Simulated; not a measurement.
**ZrSiH3 (sextet): wB97M-V, B2PLYP, RPA-PBE over vertical spin and charge gaps and displaced geometries, def2-SVP**

Aim: run ZrSiH3 (sextet) with these functionals over vertical spin and charge gaps and displaced geometries, and hold them against the top wave-function level at the same points.

Program: an electronic-structure code, Gaussian basis. Level of theory: def2-SVP, all electrons in the functionals, frozen cores in the correlation of double hybrids and RPA. These are calculated values, not measurements.

To be run: wB97M-V, B2PLYP, RPA-PBE, at charge 0, sextet; charge 0, quartet; charge 0, octet; charge 1, quintet; charge 1, septet; displaced geometry v1; displaced geometry v2 (not every functional at every point).

27 further runs of the same task are left out: 9 that didn't finish, 18 set aside as unsound or not needed. Runs told in other sessions of the task aren't counted.

**1. What is computed**

The geometry is a PBE0/def2-TZVP stationary point (not a proven minimum). No spin-orbit coupling is included. Elements past krypton take def2 core potentials.

5 atoms, charge 0, spin multiplicity 6.

Atoms are counted from 1 here; the program's logs count them from 0.

Bond lengths: Zr1–Si2 2.786 Å, Si2–H3 1.492 Å, Si2–H4 1.492 Å, Si2–H5 1.492 Å. Angles: Zr1–Si2–H3 106.6°, Zr1–Si2–H4 109.0°, Zr1–Si2–H5 109.0°, H3–Si2–H4 110.8°, H3–Si2–H5 110.8°, H4–Si2–H5 110.7°.

No dispersion term is added; wB97M-V holds VV10 nonlocal correlation.

The geometry shown and the zero of energy belong to the point charge 0, sextet. The yardstick, UCCSD(T), and other wave-function levels (R restricted, U unrestricted, valence and pair active spaces) come from earlier runs.

**2. wB97M-V, charge 0, sextet**

File in.yaml:

```yaml
crystal:
  periodic: [false, false, false]
  atoms:
    - {symbol: Zr, position_ang: [0.000000, 0.000275, 0.719937]}
    - {symbol: Si, position_ang: [0.000000, 0.000386, -2.065923]}
    - {symbol: H, position_ang: [0.000029, -1.430191, -2.491203]}
    - {symbol: H, position_ang: [1.227362, 0.697273, -2.550771]}
    - {symbol: H, position_ang: [-1.227389, 0.697224, -2.550771]}
basis:
  gaussian: {orbitals: def2-SVP}
magnetization: {spin_polarized: true, initial_magnetization: 5}
hamiltonian: {xc: {name: wB97M-V}}
output: {orbitals: {seedname: orbitals}}
```

Started as:

```
$ dft run in.yaml --threads 1 --pin off --events-out ev --progress --plain --max-ram 2393MiB
```

Log, shortened:

```text
Functional definition: wB97M-V
  name "wB97M-V"
  cite "Mardirossian & Head-Gordon, J. Chem. Phys. 144, 214110 (2016) doi:10.1063/1.4952647"
  cite "Becke, J. Chem. Phys. 107, 8554 (1997) doi:10.1063/1.475007"
  cite "Vydrov & Van Voorhis, J. Chem. Phys. 133, 244103 (2010) doi:10.1063/1.3521275"
  # Of w^i u^j: cxij and so on, Table III.
[...]
  gx(w, u) = 1 - cx + cx01*u + cx10*w
  gss(w, u) = css00 + css04*u^4 + css10*w + css20*w^2 + css43*w^4*u^3
  gos(w, u) = cos00 + cos10*w + (cos20 + cos21*u)*w^2 + (cos60 + cos61*u)*w^6
[...]
      + integral(e_c_pw_mod_opposite_spin*gos(b97_w_opposite, b97_u_opposite)) + vv10(b, c)
653 factors; integrals over basis functions are off by at most 9.5e-4 eV
220 factors; integrals over basis functions are off by at most 5.1e-5 eV
[...]
mean field -9194.33299391 eV, -337.8855053836 hartree, gradient 5.9e-6 eV, S^2 8.752025; 6 other end points of the search recorded, 0 dependent functions left out
reference -9194.33304151 eV, -337.8855071326 hartree; 17, 12 occupied and 47, 52 virtual orbitals, 653 factors
Total energy: -9194.33304151 eV, -337.8855071326 hartree
```

Wall time 3.5 min (1 thread of Arm Neoverse V2, shared host); peak memory 0.35 GiB.

From the report: ⟨S²⟩ of the determinant 8.752 (pure sextet: 8.75).

**3. wB97M-V, charge 0, quartet**

in.yaml: that of step 2 with these lines changed.

```diff
@@ -10,4 +10,4 @@
   gaussian: {orbitals: def2-SVP}
-magnetization: {spin_polarized: true, initial_magnetization: 5}
+magnetization: {spin_polarized: true, initial_magnetization: 3}
 hamiltonian: {xc: {name: wB97M-V}}
-output: {orbitals: {seedname: orbitals}}
+output: {forces: true, orbitals: {seedname: orbitals}}
```

Same command.

Log, shortened:

```text
Functional definition: wB97M-V
  name "wB97M-V"
  cite "Mardirossian & Head-Gordon, J. Chem. Phys. 144, 214110 (2016) doi:10.1063/1.4952647"
  cite "Becke, J. Chem. Phys. 107, 8554 (1997) doi:10.1063/1.475007"
  cite "Vydrov & Van Voorhis, J. Chem. Phys. 133, 244103 (2010) doi:10.1063/1.3521275"
  # Of w^i u^j: cxij and so on, Table III.
[...]
  gx(w, u) = 1 - cx + cx01*u + cx10*w
  gss(w, u) = css00 + css04*u^4 + css10*w + css20*w^2 + css43*w^4*u^3
  gos(w, u) = cos00 + cos10*w + (cos20 + cos21*u)*w^2 + (cos60 + cos61*u)*w^6
[...]
      + integral(e_c_pw_mod_opposite_spin*gos(b97_w_opposite, b97_u_opposite)) + vv10(b, c)
653 factors; integrals over basis functions are off by at most 9.5e-4 eV
220 factors; integrals over basis functions are off by at most 5.1e-5 eV
[...]
mean field -9196.66038851 eV, -337.9710355574 hartree, gradient 4.7e-6 eV, S^2 3.754200; 5 other end points of the search recorded, 0 dependent functions left out
[...]
reference -9196.66043669 eV, -337.9710373280 hartree; 16, 13 occupied and 48, 51 virtual orbitals, 653 factors
Total energy: -9196.66043669 eV, -337.9710373280 hartree
Atom 0 at     0.000000     0.000275     0.719937 Å, force    -0.000000     0.013211    -0.276310 eV/Å
Atom 1 at     0.000000     0.000386    -2.065923 Å, force    -0.000001     0.028871     1.235969 eV/Å
Atom 2 at     0.000029    -1.430191    -2.491203 Å, force    -0.000000     0.016571    -0.341684 eV/Å
Atom 3 at     1.227362     0.697273    -2.550771 Å, force    -0.026572    -0.029327    -0.308987 eV/Å
Atom 4 at    -1.227389     0.697224    -2.550771 Å, force     0.026573    -0.029326    -0.308988 eV/Å
Dipole moment:    -0.000000    -0.001149     0.820938 e Å
```

It took 50 s on 1 thread of Arm Neoverse V2, shared host; peak memory 0.34 GiB.

From the report: ⟨S²⟩ of the determinant 3.754 (pure quartet: 3.75).

From charge 0, sextet: -53.7 kcal/mol.

**4. wB97M-V, charge 0, octet**

in.yaml: that of step 3 with these lines changed.

```diff
@@ -10,3 +10,3 @@
   gaussian: {orbitals: def2-SVP}
-magnetization: {spin_polarized: true, initial_magnetization: 3}
+magnetization: {spin_polarized: true, initial_magnetization: 7}
 hamiltonian: {xc: {name: wB97M-V}}
```

Same command.

Log, shortened:

```text
Functional definition: wB97M-V
  name "wB97M-V"
  cite "Mardirossian & Head-Gordon, J. Chem. Phys. 144, 214110 (2016) doi:10.1063/1.4952647"
  cite "Becke, J. Chem. Phys. 107, 8554 (1997) doi:10.1063/1.475007"
  cite "Vydrov & Van Voorhis, J. Chem. Phys. 133, 244103 (2010) doi:10.1063/1.3521275"
  # Of w^i u^j: cxij and so on, Table III.
[...]
  gx(w, u) = 1 - cx + cx01*u + cx10*w
  gss(w, u) = css00 + css04*u^4 + css10*w + css20*w^2 + css43*w^4*u^3
  gos(w, u) = cos00 + cos10*w + (cos20 + cos21*u)*w^2 + (cos60 + cos61*u)*w^6
[...]
      + integral(e_c_pw_mod_opposite_spin*gos(b97_w_opposite, b97_u_opposite)) + vv10(b, c)
653 factors; integrals over basis functions are off by at most 9.5e-4 eV
220 factors; integrals over basis functions are off by at most 5.1e-5 eV
[...]
mean field -9186.15714307 eV, -337.5850484070 hartree, gradient 1.9e-7 eV, S^2 15.754814; 8 other end points of the search recorded, 0 dependent functions left out
[...]
reference -9186.15719531 eV, -337.5850503267 hartree; 18, 11 occupied and 46, 53 virtual orbitals, 653 factors
WARN: the results are in doubt because the forces break the atoms' symmetry
Total energy: -9186.15719531 eV, -337.5850503267 hartree
Atom 0 at     0.000000     0.000275     0.719937 Å, force    -0.016844     0.017720    -0.620131 eV/Å
Atom 1 at     0.000000     0.000386    -2.065923 Å, force     4.073525    -2.289730     4.845585 eV/Å
Atom 2 at     0.000029    -1.430191    -2.491203 Å, force    -0.982235    -0.459192    -0.876587 eV/Å
Atom 3 at     1.227362     0.697273    -2.550771 Å, force    -0.133233     1.065293    -0.916141 eV/Å
Atom 4 at    -1.227389     0.697224    -2.550771 Å, force    -2.941215     1.665910    -2.432726 eV/Å
Dipole moment:    -0.128579     0.077416    -1.264221 e Å
In doubt: the forces break the atoms' symmetry
```

Run time: 4 min. Hardware: 1 thread of Arm Neoverse V2, shared host; peak memory 0.36 GiB.

From the report: ⟨S²⟩ of the determinant 15.755 (pure octet: 15.75). The program marks this result as in doubt; its last lines say why.

From charge 0, sextet: +188.5 kcal/mol.

**5. wB97M-V, charge 1, quintet**

in.yaml: that of step 4 with these lines changed.

```diff
@@ -10,4 +10,5 @@
   gaussian: {orbitals: def2-SVP}
-magnetization: {spin_polarized: true, initial_magnetization: 7}
+total_charge: 1
+magnetization: {spin_polarized: true, initial_magnetization: 4}
 hamiltonian: {xc: {name: wB97M-V}}
-output: {forces: true, orbitals: {seedname: orbitals}}
+output: {orbitals: {seedname: orbitals}}
```

Launched as before.

Log, shortened:

```text
Functional definition: wB97M-V
  name "wB97M-V"
  cite "Mardirossian & Head-Gordon, J. Chem. Phys. 144, 214110 (2016) doi:10.1063/1.4952647"
  cite "Becke, J. Chem. Phys. 107, 8554 (1997) doi:10.1063/1.475007"
  cite "Vydrov & Van Voorhis, J. Chem. Phys. 133, 244103 (2010) doi:10.1063/1.3521275"
  # Of w^i u^j: cxij and so on, Table III.
[...]
  gx(w, u) = 1 - cx + cx01*u + cx10*w
  gss(w, u) = css00 + css04*u^4 + css10*w + css20*w^2 + css43*w^4*u^3
  gos(w, u) = cos00 + cos10*w + (cos20 + cos21*u)*w^2 + (cos60 + cos61*u)*w^6
[...]
      + integral(e_c_pw_mod_opposite_spin*gos(b97_w_opposite, b97_u_opposite)) + vv10(b, c)
653 factors; integrals over basis functions are off by at most 9.5e-4 eV
220 factors; integrals over basis functions are off by at most 5.1e-5 eV
[...]
mean field -9188.89964122 eV, -337.6858333550 hartree, gradient 6.1e-6 eV, S^2 6.001613; 4 other end points of the search recorded, 0 dependent functions left out
reference -9188.89969365 eV, -337.6858352818 hartree; 16, 12 occupied and 48, 52 virtual orbitals, 653 factors
Total energy: -9188.89969365 eV, -337.6858352818 hartree
```

It took 68 s on 1 thread of Arm Neoverse V2, shared host; peak memory 0.35 GiB.

From the report: ⟨S²⟩ of the determinant 6.002 (pure quintet: 6.00).

From charge 0, sextet: +125.3 kcal/mol.

**6. wB97M-V, displaced geometry v1**

File in.yaml:

```yaml
crystal:
  periodic: [false, false, false]
  atoms:
    - {symbol: Zr, position_ang: [0.001069, 0.003816, 0.723760]}
    - {symbol: Si, position_ang: [0.000236, -0.012215, -2.073254]}
    - {symbol: H, position_ang: [0.048229, -1.383482, -2.541147]}
    - {symbol: H, position_ang: [1.172785, 0.681167, -2.570912]}
    - {symbol: H, position_ang: [-1.324350, 0.697298, -2.622402]}
basis:
  gaussian: {orbitals: def2-SVP}
magnetization: {spin_polarized: true, initial_magnetization: 5}
hamiltonian: {xc: {name: wB97M-V}}
output: {forces: true, orbitals: {seedname: orbitals}}
```

Launched as before.

Log, shortened:

```text
Functional definition: wB97M-V
  name "wB97M-V"
  cite "Mardirossian & Head-Gordon, J. Chem. Phys. 144, 214110 (2016) doi:10.1063/1.4952647"
  cite "Becke, J. Chem. Phys. 107, 8554 (1997) doi:10.1063/1.475007"
  cite "Vydrov & Van Voorhis, J. Chem. Phys. 133, 244103 (2010) doi:10.1063/1.3521275"
  # Of w^i u^j: cxij and so on, Table III.
[...]
  gx(w, u) = 1 - cx + cx01*u + cx10*w
  gss(w, u) = css00 + css04*u^4 + css10*w + css20*w^2 + css43*w^4*u^3
  gos(w, u) = cos00 + cos10*w + (cos20 + cos21*u)*w^2 + (cos60 + cos61*u)*w^6
[...]
      + integral(e_c_pw_mod_opposite_spin*gos(b97_w_opposite, b97_u_opposite)) + vv10(b, c)
651 factors; integrals over basis functions are off by at most 1.1e-3 eV
220 factors; integrals over basis functions are off by at most 5.1e-5 eV
[...]
mean field -9194.20920330 eV, -337.8809561626 hartree, gradient 2.7e-10 eV, S^2 8.752069; 6 other end points of the search recorded, 0 dependent functions left out
[...]
reference -9194.20925086 eV, -337.8809579101 hartree; 17, 12 occupied and 47, 52 virtual orbitals, 651 factors
Total energy: -9194.20925086 eV, -337.8809579101 hartree
Atom 0 at     0.001069     0.003816     0.723760 Å, force    -0.011059     0.001313     0.161115 eV/Å
Atom 1 at     0.000236    -0.012215    -2.073254 Å, force    -1.788997     0.984900    -0.363475 eV/Å
Atom 2 at     0.048229    -1.383482    -2.541147 Å, force    -0.041859    -0.845847    -0.169221 eV/Å
Atom 3 at     1.172785     0.681167    -2.570912 Å, force     0.665566     0.483761    -0.195576 eV/Å
Atom 4 at    -1.324350     0.697298    -2.622402 Å, force     1.176348    -0.624126     0.567158 eV/Å
Dipole moment:     0.015724    -0.002057    -0.103824 e Å
```

It took 6.6 min on 1 thread of Arm Neoverse V2, shared host; peak memory 0.37 GiB.

From the report: ⟨S²⟩ of the determinant 8.752 (pure sextet: 8.75).

From charge 0, sextet: +2.9 kcal/mol.

**7. wB97M-V, displaced geometry v2**

File in.yaml:

```yaml
crystal:
  periodic: [false, false, false]
  atoms:
    - {symbol: Zr, position_ang: [0.039513, 0.000016, 0.717738]}
    - {symbol: Si, position_ang: [-0.125361, 0.008501, -2.056528]}
    - {symbol: H, position_ang: [-0.048712, -1.454500, -2.489988]}
    - {symbol: H, position_ang: [1.261730, 0.617694, -2.531342]}
    - {symbol: H, position_ang: [-1.296080, 0.598512, -2.634225]}
basis:
  gaussian: {orbitals: def2-SVP}
magnetization: {spin_polarized: true, initial_magnetization: 5}
hamiltonian: {xc: {name: wB97M-V}}
output: {forces: true, orbitals: {seedname: orbitals}}
```

Launched as before.

Log, shortened:

```text
Functional definition: wB97M-V
  name "wB97M-V"
  cite "Mardirossian & Head-Gordon, J. Chem. Phys. 144, 214110 (2016) doi:10.1063/1.4952647"
  cite "Becke, J. Chem. Phys. 107, 8554 (1997) doi:10.1063/1.475007"
  cite "Vydrov & Van Voorhis, J. Chem. Phys. 133, 244103 (2010) doi:10.1063/1.3521275"
  # Of w^i u^j: cxij and so on, Table III.
[...]
  gx(w, u) = 1 - cx + cx01*u + cx10*w
  gss(w, u) = css00 + css04*u^4 + css10*w + css20*w^2 + css43*w^4*u^3
  gos(w, u) = cos00 + cos10*w + (cos20 + cos21*u)*w^2 + (cos60 + cos61*u)*w^6
[...]
      + integral(e_c_pw_mod_opposite_spin*gos(b97_w_opposite, b97_u_opposite)) + vv10(b, c)
653 factors; integrals over basis functions are off by at most 9.4e-4 eV
220 factors; integrals over basis functions are off by at most 5.0e-5 eV
[...]
mean field -9194.18581141 eV, -337.8800965262 hartree, gradient 7.5e-6 eV, S^2 8.752094; 6 other end points of the search recorded, 0 dependent functions left out
[...]
reference -9194.18585912 eV, -337.8800982796 hartree; 17, 12 occupied and 47, 52 virtual orbitals, 653 factors
Total energy: -9194.18585912 eV, -337.8800982796 hartree
Atom 0 at     0.039513     0.000016     0.717738 Å, force    -0.008952     0.024759     0.194213 eV/Å
Atom 1 at    -0.125361     0.008501    -2.056528 Å, force     2.291121    -0.907474    -0.398198 eV/Å
Atom 2 at    -0.048712    -1.454500    -2.489988 Å, force    -0.160678     0.429924     0.257023 eV/Å
Atom 3 at     1.261730     0.617694    -2.531342 Å, force    -1.244680    -0.214001     0.402108 eV/Å
Atom 4 at    -1.296080     0.598512    -2.634225 Å, force    -0.876810     0.666793    -0.455147 eV/Å
Dipole moment:    -0.034257     0.028693    -0.116382 e Å
```

Wall time 1.7 min (1 thread of Arm Neoverse V2, shared host); peak memory 0.35 GiB.

From the report: ⟨S²⟩ of the determinant 8.752 (pure sextet: 8.75).

From charge 0, sextet: +3.4 kcal/mol.

**8. B2PLYP, charge 0, sextet**

File in.yaml:

```yaml
crystal:
  periodic: [false, false, false]
  atoms:
    - {symbol: Zr, position_ang: [0.000000, 0.000275, 0.719937]}
    - {symbol: Si, position_ang: [0.000000, 0.000386, -2.065923]}
    - {symbol: H, position_ang: [0.000029, -1.430191, -2.491203]}
    - {symbol: H, position_ang: [1.227362, 0.697273, -2.550771]}
    - {symbol: H, position_ang: [-1.227389, 0.697224, -2.550771]}
basis:
  gaussian: {orbitals: def2-SVP}
magnetization: {spin_polarized: true, initial_magnetization: 5}
hamiltonian: {xc: {name: B2PLYP}}
correlation: {electrons: outside_noble_gas}
```

Same command.

Log, shortened:

```text
Functional definition: B2PLYP
  name "B2PLYP"
  cite "Grimme, J. Chem. Phys. 124, 034108 (2006) doi:10.1063/1.2148954"
  cite "Becke, Phys. Rev. A 38, 3098 (1988) doi:10.1103/PhysRevA.38.3098"
  cite "Lee, Yang & Parr, Phys. Rev. B 37, 785 (1988) doi:10.1103/PhysRevB.37.785"
[...]
653 factors; integrals over basis functions are off by at most 9.5e-4 eV
[...]
mean field -9188.45319255 eV, -337.6694266689 hartree, gradient 2.4e-6 eV, S^2 8.753719; 7 other end points of the search recorded, 0 dependent functions left out
9 core orbitals not correlated: weight in the atoms' cores, before any rotation towards them, 0.999 or more for the frozen orbitals, at most 0.001 for the correlated occupied ones
reference -9188.45334916 eV, -337.6694324242 hartree; 8, 3 occupied and 47, 52 virtual orbitals, 653 factors
second order -4.31190898 eV of doubles, -0.00000000 eV of singles
Total energy: -9189.61756458 eV, -337.7122165519 hartree
```

It took 38 s on 1 thread of Arm Neoverse V2, shared host.

From the report: ⟨S²⟩ of the determinant 8.754 (pure sextet: 8.75).

**9. B2PLYP, charge 0, quartet**

in.yaml: that of step 8 with these lines changed.

```diff
@@ -10,3 +10,3 @@
   gaussian: {orbitals: def2-SVP}
-magnetization: {spin_polarized: true, initial_magnetization: 5}
+magnetization: {spin_polarized: true, initial_magnetization: 3}
 hamiltonian: {xc: {name: B2PLYP}}
```

Same command.

Log, shortened:

```text
Functional definition: B2PLYP
  name "B2PLYP"
  cite "Grimme, J. Chem. Phys. 124, 034108 (2006) doi:10.1063/1.2148954"
  cite "Becke, Phys. Rev. A 38, 3098 (1988) doi:10.1103/PhysRevA.38.3098"
  cite "Lee, Yang & Parr, Phys. Rev. B 37, 785 (1988) doi:10.1103/PhysRevB.37.785"
[...]
653 factors; integrals over basis functions are off by at most 9.5e-4 eV
[...]
mean field -9190.58045272 eV, -337.7476020383 hartree, gradient 2.1e-6 eV, S^2 3.757154; 6 other end points of the search recorded, 0 dependent functions left out
9 core orbitals not correlated: weight in the atoms' cores, before any rotation towards them, 0.999 or more for the frozen orbitals, at most 0.000 for the correlated occupied ones
reference -9190.58060484 eV, -337.7476076285 hartree; 7, 4 occupied and 48, 51 virtual orbitals, 653 factors
second order -4.94225836 eV of doubles, -0.00000000 eV of singles
Total energy: -9191.91501459 eV, -337.7966462826 hartree
```

Run time: 14 s. Hardware: 1 thread of Arm Neoverse V2, shared host.

From the report: ⟨S²⟩ of the determinant 3.757 (pure quartet: 3.75).

From charge 0, sextet: -53.0 kcal/mol.

**10. B2PLYP, charge 0, octet**

in.yaml: that of step 9 with these lines changed.

```diff
@@ -10,3 +10,3 @@
   gaussian: {orbitals: def2-SVP}
-magnetization: {spin_polarized: true, initial_magnetization: 3}
+magnetization: {spin_polarized: true, initial_magnetization: 7}
 hamiltonian: {xc: {name: B2PLYP}}
```

Launched as before.

Log, shortened:

```text
Functional definition: B2PLYP
  name "B2PLYP"
  cite "Grimme, J. Chem. Phys. 124, 034108 (2006) doi:10.1063/1.2148954"
  cite "Becke, Phys. Rev. A 38, 3098 (1988) doi:10.1103/PhysRevA.38.3098"
  cite "Lee, Yang & Parr, Phys. Rev. B 37, 785 (1988) doi:10.1103/PhysRevB.37.785"
[...]
653 factors; integrals over basis functions are off by at most 9.5e-4 eV
[...]
mean field -9180.28852075 eV, -337.3693805145 hartree, gradient 6.5e-9 eV, S^2 15.772648; 8 other end points of the search recorded, 0 dependent functions left out
9 core orbitals not correlated: weight in the atoms' cores, before any rotation towards them, 0.998 or more for the frozen orbitals, at most 0.001 for the correlated occupied ones
reference -9180.28868162 eV, -337.3693864263 hartree; 9, 2 occupied and 46, 53 virtual orbitals, 653 factors
second order -4.49034869 eV of doubles, -0.00000000 eV of singles
Total energy: -9181.50107576 eV, -337.4139410894 hartree
```

Wall time 82 s (1 thread of Arm Neoverse V2, shared host).

From the report: ⟨S²⟩ of the determinant 15.773 (pure octet: 15.75).

From charge 0, sextet: +187.2 kcal/mol.

**11. B2PLYP, charge 1, quintet**

in.yaml: that of step 10 with these lines changed.

```diff
@@ -10,3 +10,4 @@
   gaussian: {orbitals: def2-SVP}
-magnetization: {spin_polarized: true, initial_magnetization: 7}
+total_charge: 1
+magnetization: {spin_polarized: true, initial_magnetization: 4}
 hamiltonian: {xc: {name: B2PLYP}}
```

The command is unchanged.

Log, shortened:

```text
Functional definition: B2PLYP
  name "B2PLYP"
  cite "Grimme, J. Chem. Phys. 124, 034108 (2006) doi:10.1063/1.2148954"
  cite "Becke, Phys. Rev. A 38, 3098 (1988) doi:10.1103/PhysRevA.38.3098"
  cite "Lee, Yang & Parr, Phys. Rev. B 37, 785 (1988) doi:10.1103/PhysRevB.37.785"
[...]
653 factors; integrals over basis functions are off by at most 9.5e-4 eV
[...]
mean field -9183.20851108 eV, -337.4766881799 hartree, gradient 2.9e-6 eV, S^2 6.003564; 6 other end points of the search recorded, 0 dependent functions left out
9 core orbitals not correlated: weight in the atoms' cores, before any rotation towards them, 0.999 or more for the frozen orbitals, at most 0.000 for the correlated occupied ones
reference -9183.20866152 eV, -337.4766937084 hartree; 7, 3 occupied and 48, 52 virtual orbitals, 653 factors
second order -3.86784120 eV of doubles, -0.00000000 eV of singles
Total energy: -9184.25297864 eV, -337.5150716549 hartree
```

Run time: 17 s. Hardware: 1 thread of Arm Neoverse V2, shared host.

From the report: ⟨S²⟩ of the determinant 6.004 (pure quintet: 6.00).

From charge 0, sextet: +123.7 kcal/mol.

**12. B2PLYP, charge 1, septet**

in.yaml: that of step 11 with these lines changed.

```diff
@@ -11,3 +11,3 @@
 total_charge: 1
-magnetization: {spin_polarized: true, initial_magnetization: 4}
+magnetization: {spin_polarized: true, initial_magnetization: 6}
 hamiltonian: {xc: {name: B2PLYP}}
```

The command is unchanged.

Log, shortened:

```text
Functional definition: B2PLYP
  name "B2PLYP"
  cite "Grimme, J. Chem. Phys. 124, 034108 (2006) doi:10.1063/1.2148954"
  cite "Becke, Phys. Rev. A 38, 3098 (1988) doi:10.1103/PhysRevA.38.3098"
  cite "Lee, Yang & Parr, Phys. Rev. B 37, 785 (1988) doi:10.1103/PhysRevB.37.785"
[...]
653 factors; integrals over basis functions are off by at most 9.5e-4 eV
[...]
mean field -9176.39392939 eV, -337.2262569221 hartree, gradient 1.9e-6 eV, S^2 12.023411; 7 other end points of the search recorded, 0 dependent functions left out
9 core orbitals not correlated: weight in the atoms' cores, before any rotation towards them, 0.999 or more for the frozen orbitals, at most 0.001 for the correlated occupied ones
reference -9176.39408549 eV, -337.2262626585 hartree; 8, 2 occupied and 47, 53 virtual orbitals, 653 factors
second order -3.93369668 eV of doubles, -0.00000000 eV of singles
Total energy: -9177.45618360 eV, -337.2652940439 hartree
```

Run time: 58 s. Hardware: 1 thread of Arm Neoverse V2, shared host.

From the report: ⟨S²⟩ of the determinant 12.023 (pure septet: 12.00).

From charge 0, sextet: +280.4 kcal/mol.

[end of part 1 of 2]
